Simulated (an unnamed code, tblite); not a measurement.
**[NiMe4]2- (C₄H₁₂Ni (-2)): which spin state is lowest**

Aim: set other spin states of [NiMe4]2- (C₄H₁₂Ni (-2)) against its singlet, on many levels of theory.

The runs use the unnamed code, Gaussian basis; as each input shows.

Plan: triplet, relaxed (GFN1-xTB, GFN2-xTB, PBE0-D4/def2-TZVPD, PBE-D4/def2-TZVPD, r2SCAN-D4/def2-TZVPD, LC-ωPBE/def2-TZVPD, HF/def2-TZVPD, PBE-QIDH/def2-TZVPD, BLYP-D4/def2-TZVPD, ωB97M-V/def2-TZVPD, PBE+10HF/def2-SVPD, PBE+15HF/def2-SVPD, PBE+40HF/def2-SVPD, HF/STO-3G, MP2/def2-TZVPD); broken-symmetry singlet, at the geometry of the singlet (PBE0-D4/def2-TZVPD, PBE-D4/def2-TZVPD, r2SCAN-D4/def2-TZVPD); the singlet's energies come from earlier runs.

1 further run of the same task is left out (for a known fault of the program).

**1. The relaxed structure**

The geometry is that of the singlet, from an earlier relaxation (PBE-D4/def2-SVPD).

17 atoms, charge -2, spin multiplicity 1.

Atoms are counted from 1 here; the program's logs count them from 0.

Bond lengths: Ni1–C2 2.004 Å, Ni1–C6 2.003 Å, Ni1–C10 2.003 Å, Ni1–C14 2.004 Å, C2–H3 1.123 Å, C2–H4 1.124 Å, C2–H5 1.124 Å, C6–H7 1.124 Å, C6–H8 1.123 Å, C6–H9 1.124 Å, C10–H11 1.124 Å, C10–H12 1.124 Å, C10–H13 1.123 Å, C14–H15 1.124 Å, C14–H16 1.123 Å, C14–H17 1.124 Å. Angles: C2–Ni1–C6 90.0°, C2–Ni1–C10 179.9°, C2–Ni1–C14 90.0°, C6–Ni1–C10 90.0°, C6–Ni1–C14 179.9°, C10–Ni1–C14 90.0°, Ni1–C2–H3 115.8°, Ni1–C2–H4 109.7°, Ni1–C2–H5 110.3°, H3–C2–H4 107.2°, H3–C2–H5 107.2°, H4–C2–H5 106.2°, Ni1–C6–H7 109.7°, Ni1–C6–H8 115.8°, Ni1–C6–H9 110.3°, H7–C6–H8 107.1°, H7–C6–H9 106.2°, H8–C6–H9 107.2° and more.

Coordinates:

```csv
atom,x (Å),y (Å),z (Å)
Ni1,-0.0001,-0.0002,0.0000
C2,2.0022,-0.0259,-0.0651
H3,2.4754,-1.0422,-0.1311
H4,2.4179,0.4744,0.8516
H5,2.3716,0.5707,-0.9426
C6,0.0269,2.0029,0.0279
H7,-0.5137,2.4018,-0.8732
H8,1.0446,2.4774,0.0403
H9,-0.5307,2.3886,0.9239
C10,-2.0024,0.0262,0.0630
H11,-2.3590,-0.4979,0.9912
H12,-2.4280,-0.5478,-0.8040
H13,-2.4780,1.0434,0.0539
C14,-0.0267,-2.0033,-0.0260
H15,0.4575,-2.3769,-0.9691
H16,-1.0422,-2.4789,0.0358
H17,0.5845,-2.4125,0.8235
```

Formally the metal is d8. No spin-orbit coupling is included. The ion is computed in the gas phase, without counter-ions or solvent.

**2. Relaxing the triplet**

The input, in.yaml:

```yaml
crystal:
  periodic: [false, false, false]
  atoms:
    - {symbol: Ni, position_ang: [-0.000111, -0.000158, -0.000017]}
    - {symbol: C, position_ang: [2.002181, -0.025910, -0.065054]}
    - {symbol: H, position_ang: [2.475409, -1.042181, -0.131078]}
    - {symbol: H, position_ang: [2.417944, 0.474399, 0.851625]}
    - {symbol: H, position_ang: [2.371597, 0.570742, -0.942586]}
    - {symbol: C, position_ang: [0.026916, 2.002905, 0.027909]}
    - {symbol: H, position_ang: [-0.513657, 2.401835, -0.873243]}
    - {symbol: H, position_ang: [1.044613, 2.477447, 0.040305]}
    - {symbol: H, position_ang: [-0.530701, 2.388616, 0.923865]}
    - {symbol: C, position_ang: [-2.002368, 0.026184, 0.063024]}
    - {symbol: H, position_ang: [-2.359021, -0.497928, 0.991206]}
    - {symbol: H, position_ang: [-2.428045, -0.547782, -0.804008]}
    - {symbol: H, position_ang: [-2.477979, 1.043432, 0.053893]}
    - {symbol: C, position_ang: [-0.026684, -2.003322, -0.025960]}
    - {symbol: H, position_ang: [0.457524, -2.376864, -0.969125]}
    - {symbol: H, position_ang: [-1.042153, -2.478871, 0.035783]}
    - {symbol: H, position_ang: [0.584534, -2.412536, 0.823472]}
basis:
  gaussian: {orbitals: def2-SVPD}
total_charge: -2
magnetization: {spin_polarized: true, initial_magnetization: 2}
hamiltonian: {xc: pbe, dispersion: d4}
scf: {lower_state_search: "off"}
output: {orbitals: {seedname: orbitals}}
relax: {f_tol: 0.02, max_steps: 100}
```

The run is started by

```console
> dft run in.yaml --threads 4 --pin off --events-out ev --progress --plain --max-ram 8704MiB
```

Standard output (excerpt; [...] marks lines left out):

```text
Functional definition: PBE
  name "PBE"
  cite "Perdew, Burke & Ernzerhof, Phys. Rev. Lett. 77, 3865 (1996) doi:10.1103/PhysRevLett.77.3865"
  parent pbe
[...]
1837 factors; their error is unknown
[...]
mean field -45361.05354448 eV, -1666.9879709331 hartree, gradient 3.5e-6 eV, S^2 2.006507; 0 other end points of the search recorded, 0 dependent functions left out
[...]
reference -45361.05360946 eV, -1666.9879733213 hartree; 34, 32 occupied and 176, 178 virtual orbitals, 1837 factors
relax step   1: F+E_penalty+E_count = -45361.51960786 eV  Δ(F+E_penalty+E_count) = +0.000e0 eV  max|allowed force component| = 3.682e-1 eV/Å  Δτ_max = 0.0000 Å  (130 SCF iters, accepted)
[...]
relax step   3: F+E_penalty+E_count = -45361.54161427 eV  Δ(F+E_penalty+E_count) = -3.256e-3 eV  max|allowed force component| = 2.159e-2 eV/Å  Δτ_max = 0.0128 Å  (27 SCF iters, accepted)
[...]
relax step   4: F+E_penalty+E_count = -45361.54187267 eV  Δ(F+E_penalty+E_count) = -2.584e-4 eV  max|allowed force component| = 6.632e-3 eV/Å  Δτ_max = 0.0051 Å  (20 SCF iters, accepted)
Total energy: -45361.54193645 eV, -1667.0059190071 hartree
Atom 0 at    -0.000052     0.000023    -0.000102 Å, force    -0.000245     0.000076     0.000009 eV/Å
Atom 1 at     2.003652    -0.028865    -0.060283 Å, force     0.006315     0.000419    -0.001463 eV/Å
Atom 2 at     2.459319    -1.045828    -0.127590 Å, force     0.000234     0.002417     0.000098 eV/Å
Atom 3 at     2.378693     0.469413     0.868358 Å, force     0.000025    -0.001414    -0.002003 eV/Å
Atom 4 at     2.343111     0.574085    -0.938549 Å, force     0.002296    -0.001580     0.004127 eV/Å
Atom 5 at     0.029760     2.004399     0.023026 Å, force    -0.000828     0.006229     0.001395 eV/Å
Atom 6 at    -0.509141     2.362255    -0.889595 Å, force     0.001440     0.000097     0.001876 eV/Å
Atom 7 at     1.048333     2.461235     0.037163 Å, force    -0.002806     0.000203     0.000024 eV/Å
Atom 8 at    -0.534299     2.359929     0.920538 Å, force     0.001317     0.002251    -0.004187 eV/Å
Atom 9 at    -2.003391     0.028742     0.067879 Å, force    -0.006331    -0.000237    -0.001100 eV/Å
Atom 10 at    -2.318393    -0.493695     1.005544 Å, force    -0.000091     0.001538    -0.002057 eV/Å
Atom 11 at    -2.399109    -0.551527    -0.802059 Å, force    -0.001946     0.001574     0.004429 eV/Å
Atom 12 at    -2.461525     1.046756     0.056411 Å, force    -0.000350    -0.002497     0.000051 eV/Å
Atom 13 at    -0.030053    -2.004294    -0.030731 Å, force     0.000941    -0.006632     0.001157 eV/Å
Atom 14 at     0.451600    -2.336837    -0.984007 Å, force    -0.001319    -0.000149     0.001988 eV/Å
Atom 15 at    -1.046199    -2.462244     0.033448 Å, force     0.002912    -0.000149    -0.000165 eV/Å
Atom 16 at     0.587693    -2.383542     0.820562 Å, force    -0.001565    -0.002146    -0.004179 eV/Å
Dipole moment:     0.000938    -0.000734    -0.000209 e Å
Checks for a lower state left out: stability, starts, cluster_reference, orbital_swaps, neighbouring_geometries, increment
```

Run time: 15 s. Hardware: 4 threads of Intel Xeon 6975P-C, shared host.

Along the way:

```csv
step,energy from step 1 (eV),largest force component (eV/Å)
1,0.0000,0.3682
2,-0.0187,0.1805
3,-0.0220,0.0216
4,-0.0223,0.0066
```

Close pairs (by a distance rule), those that changed most:

```csv
bond,before (Å),after (Å),change (Å)
C14–H16,1.123,1.116,-0.007
C2–H3,1.123,1.116,-0.007
C10–H13,1.123,1.116,-0.007
C6–H8,1.123,1.116,-0.007
C14–H17,1.124,1.118,-0.006
C2–H5,1.124,1.118,-0.006
C6–H9,1.124,1.118,-0.006
C10–H12,1.124,1.118,-0.005
```

**3. Triplet, first pass, PBE-D4/def2-SVP**

start.molden holds the orbitals of an earlier run on this state, given as this run's starting guess.

The input, in.yaml:

```yaml
crystal:
  periodic: [false, false, false]
  atoms:
    - {symbol: Ni, position_ang: [-0.000052, 0.000023, -0.000102]}
    - {symbol: C, position_ang: [2.003652, -0.028865, -0.060283]}
    - {symbol: H, position_ang: [2.459319, -1.045828, -0.127590]}
    - {symbol: H, position_ang: [2.378693, 0.469413, 0.868358]}
    - {symbol: H, position_ang: [2.343111, 0.574085, -0.938549]}
    - {symbol: C, position_ang: [0.029760, 2.004399, 0.023026]}
    - {symbol: H, position_ang: [-0.509141, 2.362255, -0.889595]}
    - {symbol: H, position_ang: [1.048333, 2.461235, 0.037163]}
    - {symbol: H, position_ang: [-0.534299, 2.359929, 0.920538]}
    - {symbol: C, position_ang: [-2.003391, 0.028742, 0.067879]}
    - {symbol: H, position_ang: [-2.318393, -0.493695, 1.005544]}
    - {symbol: H, position_ang: [-2.399109, -0.551527, -0.802059]}
    - {symbol: H, position_ang: [-2.461525, 1.046756, 0.056411]}
    - {symbol: C, position_ang: [-0.030053, -2.004294, -0.030731]}
    - {symbol: H, position_ang: [0.451600, -2.336837, -0.984007]}
    - {symbol: H, position_ang: [-1.046199, -2.462244, 0.033448]}
    - {symbol: H, position_ang: [0.587693, -2.383542, 0.820562]}
basis:
  gaussian: {orbitals: def2-SVP, initial_orbitals: start.molden}
total_charge: -2
magnetization: {spin_polarized: true, initial_magnetization: 2}
hamiltonian: {xc: pbe, dispersion: d4}
output: {orbitals: {seedname: orbitals}}
```

Launched as before.

Standard output (excerpt; [...] marks lines left out):

```text
Functional definition: PBE
  name "PBE"
  cite "Perdew, Burke & Ernzerhof, Phys. Rev. Lett. 77, 3865 (1996) doi:10.1103/PhysRevLett.77.3865"
  parent pbe
[...]
1720 factors; their error is unknown
[...]
mean field -45359.11610096 eV, -1666.9167711970 hartree, gradient 8.1e-6 eV, S^2 2.006498; 11 other end points of the search recorded, 0 dependent functions left out
reference -45359.11618690 eV, -1666.9167743552 hartree; 34, 32 occupied and 113, 115 virtual orbitals, 1720 factors
Total energy: -45359.58428716 eV, -1666.9339767228 hartree
```

Wall time 16 s (4 threads of Intel Xeon 6975P-C, shared host).

From the report: HOMO 7.55 eV, LUMO 4.96 eV (over both spins; with the spin held, an empty level of the minority spin lies below the top filled one); ⟨S²⟩ 2.006 (pure: 2.00). Doubts: highest occupied level lies above zero.

**4. Triplet, GFN1-xTB**

Tight binding, by tblite at 300 K electronic temperature and without a spin-polarisation term:

```python
tblite.interface.Calculator('GFN1-xTB', numbers, positions, charge=-2, uhf=2).singlepoint()
```

Energy -520.5321 eV.

**5. Triplet, GFN2-xTB**

Tight binding, by tblite at 300 K electronic temperature and without a spin-polarisation term:

```python
tblite.interface.Calculator('GFN2-xTB', numbers, positions, charge=-2, uhf=2).singlepoint()
```

Energy -529.9024 eV.

**6. Triplet, PBE0-D4/def2-TZVPD**

Edit in.yaml of step 3 so:

```diff
@@ -21,6 +21,7 @@
 basis:
-  gaussian: {orbitals: def2-SVP, initial_orbitals: start.molden}
+  gaussian: {orbitals: def2-TZVPD, initial_orbitals: start.molden}
 total_charge: -2
 magnetization: {spin_polarized: true, initial_magnetization: 2}
-hamiltonian: {xc: pbe, dispersion: d4}
+hamiltonian: {xc: pbe0, dispersion: d4}
+scf: {omitted_lower_state_checks: [starts]}
 output: {orbitals: {seedname: orbitals}}
```

The command is unchanged.

Standard output:

```text
Functional definition: PBE0
  name "PBE0"
  cite "Adamo & Barone, J. Chem. Phys. 110, 6158 (1999) doi:10.1063/1.478522"
  cite "Perdew, Burke & Ernzerhof, Phys. Rev. Lett. 77, 3865 (1996) doi:10.1103/PhysRevLett.77.3865"
  parent pbe
  parameter a = 0.25
  parameter kappa = 0.804
  parameter beta = 0.06672455060314922
  exchange = (1 - a)*pbe_x(kappa = kappa, mu = beta*pi^2/3) + a*exact_x
  correlation = pbe_c(beta = beta)
these checks for a lower state are left out or cut short: starts
1877 factors; their error is unknown
mean field evaluation 1: about -45366.9353 eV, gradient 8.7e1 eV
mean field evaluation 2: about -45370.7763 eV, gradient 5.4e0 eV
mean field evaluation 4: about -45371.7673 eV, gradient 8.4e-2 eV
mean field evaluation 8: about -45371.5483 eV, gradient 3.7e0 eV
mean field -45371.83598224 eV, -1667.3842182123 hartree, gradient 9.8e-6 eV, S^2 2.022287; 0 other end points of the search recorded, 0 dependent functions left out
reference -45371.83602252 eV, -1667.3842196925 hartree; 34, 32 occupied and 270, 272 virtual orbitals, 1877 factors
Total energy: -45372.23373684 eV, -1667.3988354243 hartree
Checks for a lower state left out: starts
```

It took 40 s on 4 threads of Intel Xeon 6975P-C, shared host; peak memory 2 GiB.

HOMO 5.45 eV, LUMO 5.96 eV (over both spins); ⟨S²⟩ 2.022 (pure: 2.00). Doubts: highest occupied level lies above zero.

**7. Triplet, PBE-D4/def2-TZVPD**

Edit in.yaml of step 6 so:

```diff
@@ -24,3 +24,3 @@
 magnetization: {spin_polarized: true, initial_magnetization: 2}
-hamiltonian: {xc: pbe0, dispersion: d4}
+hamiltonian: {xc: pbe, dispersion: d4}
 scf: {omitted_lower_state_checks: [starts]}
```

Same command.

Standard output:

```text
Functional definition: PBE
  name "PBE"
  cite "Perdew, Burke & Ernzerhof, Phys. Rev. Lett. 77, 3865 (1996) doi:10.1103/PhysRevLett.77.3865"
  parent pbe
  parameter kappa = 0.804
  parameter beta = 0.06672455060314922
  exchange = pbe_x(kappa = kappa, mu = beta*pi^2/3)
  correlation = pbe_c(beta = beta)
these checks for a lower state are left out or cut short: starts
1770 factors; their error is unknown
mean field evaluation 1: about -45371.5808 eV, gradient 8.0e0 eV
mean field evaluation 2: about -45371.8161 eV, gradient 3.9e-1 eV
mean field evaluation 4: about -45371.7599 eV, gradient 4.9e-2 eV
mean field evaluation 8: about -45371.7599 eV, gradient 6.4e-4 eV
mean field evaluation 16: about -45371.7599 eV, gradient 6.3e-6 eV
mean field -45371.75989745 eV, -1667.3814221478 hartree, gradient 6.3e-6 eV, S^2 2.007067; 0 other end points of the search recorded, 0 dependent functions left out
reference -45371.75995104 eV, -1667.3814241172 hartree; 34, 32 occupied and 270, 272 virtual orbitals, 1770 factors
Total energy: -45372.22805131 eV, -1667.3986264848 hartree
Checks for a lower state left out: starts
```

Run time: 19 s. Hardware: 4 threads of Intel Xeon 6975P-C, shared host; peak memory 1.3 GiB.

HOMO 5.62 eV, LUMO 3.27 eV (over both spins; with the spin held, an empty level of the minority spin lies below the top filled one); ⟨S²⟩ 2.007 (pure: 2.00). Doubts: highest occupied level lies above zero.

**8. Triplet, r2SCAN-D4/def2-TZVPD**

Edit in.yaml of step 7 so:

```diff
@@ -24,3 +24,3 @@
 magnetization: {spin_polarized: true, initial_magnetization: 2}
-hamiltonian: {xc: pbe, dispersion: d4}
+hamiltonian: {xc: r2scan, dispersion: d4}
 scf: {omitted_lower_state_checks: [starts]}
```

Same command.

Standard output:

```text
Functional definition: r2SCAN
  name "r2SCAN"
  cite "Furness, Kaplan, Ning, Perdew & Sun, J. Phys. Chem. Lett. 11, 8208 (2020) doi:10.1021/acs.jpclett.0c02405"
  cite "Furness, Kaplan, Ning, Perdew & Sun, J. Phys. Chem. Lett. 11, 9248 (2020) doi:10.1021/acs.jpclett.0c03077"
  parent r2scan
  parameter k0 = 0.174
  parameter k1 = 0.065
  parameter a1 = 4.9479
  exchange = r2scan_x(k0 = k0, k1 = k1, a1 = a1)
  correlation = r2scan_c
these checks for a lower state are left out or cut short: starts
1770 factors; their error is unknown
mean field evaluation 1: about -45381.3706 eV, gradient 4.7e0 eV
mean field evaluation 2: about -45381.4528 eV, gradient 1.2e-1 eV
mean field evaluation 4: about -45381.3940 eV, gradient 4.3e-3 eV
mean field evaluation 8: about -45381.3940 eV, gradient 1.4e-5 eV
mean field -45381.39399179 eV, -1667.7354685847 hartree, gradient 7.9e-6 eV, S^2 2.022576; 0 other end points of the search recorded, 0 dependent functions left out
reference -45381.39401517 eV, -1667.7354694437 hartree; 34, 32 occupied and 270, 272 virtual orbitals, 1770 factors
Total energy: -45381.52076016 eV, -1667.7401272365 hartree
Checks for a lower state left out: starts
```

Wall time 31 s (4 threads of Intel Xeon 6975P-C, shared host); peak memory 1.4 GiB.

Report: HOMO 5.60 eV, LUMO 4.13 eV (over both spins; with the spin held, an empty level of the minority spin lies below the top filled one); ⟨S²⟩ 2.023 (pure: 2.00). Doubts: highest occupied level lies above zero.

**9. Triplet, LC-ωPBE/def2-TZVPD**

Edit in.yaml of step 8 so:

```diff
@@ -24,3 +24,3 @@
 magnetization: {spin_polarized: true, initial_magnetization: 2}
-hamiltonian: {xc: r2scan, dispersion: d4}
+hamiltonian: {xc: {name: LC-wPBE}}
 scf: {omitted_lower_state_checks: [starts]}
```

Same command.

Standard output (excerpt; [...] marks lines left out):

```text
Functional definition: LC-wPBE
  name "LC-wPBE"
  cite "Vydrov & Scuseria, J. Chem. Phys. 125, 234109 (2006) doi:10.1063/1.2409292"
  cite "Heyd & Scuseria, J. Chem. Phys. 120, 7274 (2004) doi:10.1063/1.1668634"
  cite "Ernzerhof & Perdew, J. Chem. Phys. 109, 3313 (1998) doi:10.1063/1.476928"
  cite "Perdew, Burke & Ernzerhof, Phys. Rev. Lett. 77, 3865 (1996) doi:10.1103/PhysRevLett.77.3865"
  parent pbe
[...]
1770 factors; their error is unknown
878 factors; integrals over basis functions are off by at most 9.2e-6 eV
[...]
mean field -45375.52872811 eV, -1667.5199241200 hartree, gradient 7.2e-6 eV, S^2 2.013527; 0 other end points of the search recorded, 0 dependent functions left out
reference -45375.52872812 eV, -1667.5199241204 hartree; 34, 32 occupied and 270, 272 virtual orbitals, 1770 factors
Total energy: -45375.52872812 eV, -1667.5199241204 hartree
Checks for a lower state left out: starts
```

Wall time 50 s (4 threads of Intel Xeon 6975P-C, shared host); peak memory 1.9 GiB.

From the report: HOMO 4.79 eV, LUMO 7.76 eV (over both spins); ⟨S²⟩ 2.014 (pure: 2.00). Doubts: highest occupied level lies above zero.

**10. Triplet, HF/def2-TZVPD**

Edit in.yaml of step 9 so:

```diff
@@ -24,3 +24,3 @@
 magnetization: {spin_polarized: true, initial_magnetization: 2}
-hamiltonian: {xc: {name: LC-wPBE}}
+hamiltonian: {xc: hf}
 scf: {omitted_lower_state_checks: [starts]}
```

Same command.

Standard output:

```text
Functional definition: HF
  name "HF"
  cite "Fock, Z. Phys. 61, 126 (1930) doi:10.1007/BF01340294"
  parent pbe
  exchange = exact_x
  correlation = 0
these checks for a lower state are left out or cut short: starts
2247 factors; their error is unknown
mean field evaluation 1: about -45305.2834 eV, gradient 2.3e1 eV
mean field evaluation 2: about -45307.3001 eV, gradient 4.3e0 eV
mean field evaluation 4: about -45307.4130 eV, gradient 1.1e-3 eV
mean field evaluation 8: about -45307.8882 eV, gradient 4.2e0 eV
mean field evaluation 16: about -45308.0798 eV, gradient 3.1e-4 eV
mean field -45308.07976357 eV, -1665.0412203918 hartree, gradient 2.8e-6 eV, S^2 2.112074; 0 other end points of the search recorded, 0 dependent functions left out
reference -45308.07976357 eV, -1665.0412203918 hartree; 34, 32 occupied and 270, 272 virtual orbitals, 2247 factors
Total energy: -45308.07976357 eV, -1665.0412203918 hartree
Checks for a lower state left out: starts
```

Wall time 27 s (4 threads of Intel Xeon 6975P-C, shared host); peak memory 2 GiB.

Report: HOMO 4.24 eV, LUMO 8.41 eV (over both spins); ⟨S²⟩ 2.112 (pure: 2.00). Doubts: highest occupied level lies above zero.

**11. Triplet, PBE-QIDH/def2-TZVPD**

Edit in.yaml of step 10 so:

```diff
@@ -24,4 +24,3 @@
 magnetization: {spin_polarized: true, initial_magnetization: 2}
-hamiltonian: {xc: hf}
+hamiltonian: {xc: {name: PBE-QIDH}}
 scf: {omitted_lower_state_checks: [starts]}
-output: {orbitals: {seedname: orbitals}}
```

Same command.

Standard output (excerpt; [...] marks lines left out):

```text
Functional definition: PBE-QIDH
  name "PBE-QIDH"
  cite "Brémond, Sancho-García, Pérez-Jiménez & Adamo, J. Chem. Phys. 141, 031101 (2014) doi:10.1063/1.4890314"
  cite "Perdew, Burke & Ernzerhof, Phys. Rev. Lett. 77, 3865 (1996) doi:10.1103/PhysRevLett.77.3865"
[...]
2285 factors; integrals over basis functions are off by at most 9.7e-4 eV
[...]
mean field -45350.87283882 eV, -1666.6138369010 hartree, gradient 2.0e-6 eV, S^2 2.103107; 0 other end points of the search recorded, 0 dependent functions left out
9 core orbitals not correlated: weight in the atoms' cores, before any rotation towards them, 1.000 or more for the frozen orbitals, at most 0.000 for the correlated occupied ones
reference -45350.87285910 eV, -1666.6138376464 hartree; 25, 23 occupied and 270, 272 virtual orbitals, 2285 factors
second order -43.61584327 eV of doubles, -0.00000000 eV of singles
Total energy: -45365.41147353 eV, -1667.1481218718 hartree
Checks for a lower state left out: starts
```

It took 43 s on 4 threads of Intel Xeon 6975P-C, shared host; peak memory 1.8 GiB.

From the report: ⟨S²⟩ 2.103 (pure: 2.00).

**12. Triplet, BLYP-D4/def2-TZVPD**

Edit in.yaml of step 11 so:

```diff
@@ -24,3 +24,4 @@
 magnetization: {spin_polarized: true, initial_magnetization: 2}
-hamiltonian: {xc: {name: PBE-QIDH}}
+hamiltonian: {xc: {name: BLYP}, dispersion: d4}
 scf: {omitted_lower_state_checks: [starts]}
+output: {orbitals: {seedname: orbitals}}
```

Launched as before.

Standard output (excerpt; [...] marks lines left out):

```text
Functional definition: BLYP
  name "BLYP"
  cite "Becke, Phys. Rev. A 38, 3098 (1988) doi:10.1103/PhysRevA.38.3098"
  cite "Lee, Yang & Parr, Phys. Rev. B 37, 785 (1988) doi:10.1103/PhysRevB.37.785"
[...]
1770 factors; their error is unknown
[...]
mean field -45384.04941036 eV, -1667.8330534171 hartree, gradient 6.5e-6 eV, S^2 2.006609; 0 other end points of the search recorded, 0 dependent functions left out
reference -45384.04979916 eV, -1667.8330677054 hartree; 34, 32 occupied and 270, 272 virtual orbitals, 1770 factors
Total energy: -45385.06610684 eV, -1667.8704163238 hartree
Checks for a lower state left out: starts
```

Run time: 18 s. Hardware: 4 threads of Intel Xeon 6975P-C, shared host; peak memory 1.3 GiB.

HOMO 5.79 eV, LUMO 3.32 eV (over both spins; with the spin held, an empty level of the minority spin lies below the top filled one); ⟨S²⟩ 2.007 (pure: 2.00). Doubts: highest occupied level lies above zero.

(Continued in part 2 of 2.)
